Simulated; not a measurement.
# Au³⁺ in [Xe] 4f14 5d8: an all-electron calculation

Wanted: eigenvalues, radial structure and energy terms of the gold ion Au3+.

The numbers are computed with a radial shooting solver on a logarithmic mesh, Libxc functionals (Dirac Kohn-Sham, PBEsol, spin-unpolarised, spherical densities, point nucleus; open shells fill j = l - 1/2 first), except any that are marked as measured or tabulated.

### Step 1. The system

* element: gold (Z = 79)
* charge: +3
* electrons: 76
* configuration: [Xe] 4f14 5d8

In the logs a row gives level, spin channel, occupation and eigenvalue; Etot, Ekin, Encl (electron-nucleus), Eh (Hartree) and Exc are energies, all in hartree; err is the last residual, it the number of iterations.

### Step 2. Self-consistent calculation

Settings of this run:

```text
Z 79
configuration [Xe] 4f14 5d8 6s0 6p0
relativity Dirac
functional pbe_sol,pbe_sol
spin unpolarised
j_filling energy
nucleus point
c 137.035999084
```

Run with:

```console
$ python run_ks.py task.json out
```

This one command runs every case of the session in turn.

Output:

```text
1s1/2   1   2.0000       -2964.36946525
2s1/2   1   2.0000        -523.71781444
2p1/2   1   2.0000        -502.23777066
2p3/2   1   4.0000        -434.80645299
3s1/2   1   2.0000        -124.61100605
3p1/2   1   2.0000        -114.96449950
3p3/2   1   4.0000        -100.08557982
3d3/2   1   4.0000         -84.08596698
3d5/2   1   6.0000         -80.88773617
4s1/2   1   2.0000         -28.07827796
4p1/2   1   2.0000         -23.96757286
4p3/2   1   4.0000         -20.39579155
4d3/2   1   4.0000         -13.67517227
4d5/2   1   6.0000         -13.01006663
4f5/2   1   6.0000          -4.38822220
4f7/2   1   8.0000          -4.24802430
5s1/2   1   2.0000          -5.29934812
5p1/2   1   2.0000          -3.95962571
5p3/2   1   4.0000          -3.34174899
5d3/2   1   4.0000          -1.52998573
5d5/2   1   4.0000          -1.46196310
6s1/2   1   0.0000          -1.21941348
6p1/2   1   0.0000          -0.92071155
6p3/2   1   0.0000          -0.84041266
Etot -19040.492898649794
Ekin 21882.085070330475
Encl -47874.32876189521
Eh 7310.751889042852
Exc -359.0010961279112
err 9.361092639541986e-10
it 15
```

Residual by iteration: 2.2e+01, 1.0e+01, 1.1e+00, 1.2e+00, 7.1e-02, 4.2e-02, 2.4e-02, 3.7e-03, 9.3e-06, 1.2e-05, 1.4e-05, 1.2e-06, 1.8e-08, 9.4e-10, 9.4e-10.

### Step 3. Shells

Radial moments (bohr):

```
level  occupation  energy (eV)      <r>  outermost maximum (interpolated)  90 % within  nodes
1s1/2           2       -80665  0.01686                            0.0104       0.0308      0
2s1/2           2     -14251.1  0.07046                            0.0604        0.110      1
2p1/2           2     -13666.6  0.05799                            0.0445       0.0967      0
2p3/2           4     -11831.7  0.06654                            0.0518        0.108      0
3s1/2           2      -3390.8   0.1833                             0.170        0.270      2
3p1/2           2      -3128.3   0.1736                             0.159        0.262      1
3p3/2           4      -2723.5   0.1893                             0.174        0.283      1
3d3/2           4      -2288.1   0.1648                             0.135        0.256      0
3d5/2           6      -2201.1   0.1696                             0.139        0.263      0
4s1/2           2      -764.05   0.4070                             0.383        0.584      3
4p1/2           2      -652.19   0.4094                             0.381        0.595      2
4p3/2           4      -555.00   0.4436                             0.412        0.644      2
4d3/2           4      -372.12   0.4520                             0.405        0.675      1
4d5/2           6      -354.02   0.4632                             0.415        0.691      1
5s1/2           2      -144.20   0.9246                             0.848         1.32      4
4f5/2           6      -119.41   0.4949                             0.373        0.795      0
4f7/2           8      -115.59   0.5019                             0.378        0.806      0
5p1/2           2      -107.75   0.9969                             0.896         1.44      3
5p3/2           4      -90.934    1.091                             0.975         1.58      3
5d3/2           4      -41.633    1.410                              1.17         2.13      2
5d5/2           4      -39.782    1.455                              1.20         2.20      2
6s1/2           0      -33.182    2.273                              2.05         3.25      5
6p1/2           0      -25.054    2.632                              2.35         3.79      4
6p3/2           0      -22.869    2.848                              2.56         4.08      4
```

The radial density on a logarithmic grid:

```
r (bohr)  4πr²ρ (e/bohr)
0.000741           6.833
 0.00116           13.29
 0.00183           25.16
 0.00286           44.39
 0.00452           71.98
 0.00707           100.4
  0.0111           114.5
  0.0175           105.7
  0.0273           105.7
  0.0431           140.3
  0.0675           134.2
   0.107           119.8
   0.167           129.4
   0.261           75.22
   0.412           86.45
   0.644           35.66
    1.02           19.41
    1.59           7.200
    2.51          0.9101
    3.93         0.02510
```

Slater integrals of the outer shells (eV):

```
integral        shells   value
      F0  5d5/2, 5d5/2  16.899
      F2  5d5/2, 5d5/2   8.829
      F4  5d5/2, 5d5/2   5.870
      F0  5d5/2, 5d3/2  17.158
      F2  5d5/2, 5d3/2   8.958
      F4  5d5/2, 5d3/2   5.955
      G0  5d5/2, 5d3/2  17.109
      G2  5d5/2, 5d3/2   8.946
      G4  5d5/2, 5d3/2   5.950
      F0  5d5/2, 5p3/2  19.042
```

X-ray form factor f at sin θ/λ (1/Å): 0.05: 75.32, 0.15: 70.49, 0.25: 63.25, 0.4: 52.70, 0.6: 42.18, 1: 28.51, 1.5: 18.98.

### Step 4. Summary of results

| quantity | value |
| --- | --- |
| total energy | -19040.4929 hartree |
| exchange-correlation share of it | 1.89 % |
| −T/E | 1.1492 |
| highest occupied level | 5d5/2, -39.782 eV |
| most extended occupied level | 5d5/2, <r> = 1.45 bohr |
| radius at density 0.001 e/bohr³ | 3.28 bohr |
| maxima of the radial density | 4 |
| ionisation energy, NIST | 45 (theory) eV |

What this shows: The radial density shows 4 maxima for 5 occupied principal shells; where shells overlap, one shows as a shoulder or not at all. Relativity lifts −T/E to 1.149. Minus the highest eigenvalue, 39.782 eV, is 88 % of the tabulated ionisation energy (45 eV); the potential of a semilocal functional falls off too fast, so its top eigenvalue is too shallow. Spin polarisation and multiplet splitting are left out.

Timing: the run behind this took 0.24 s of wall time on one thread (processor not recorded).
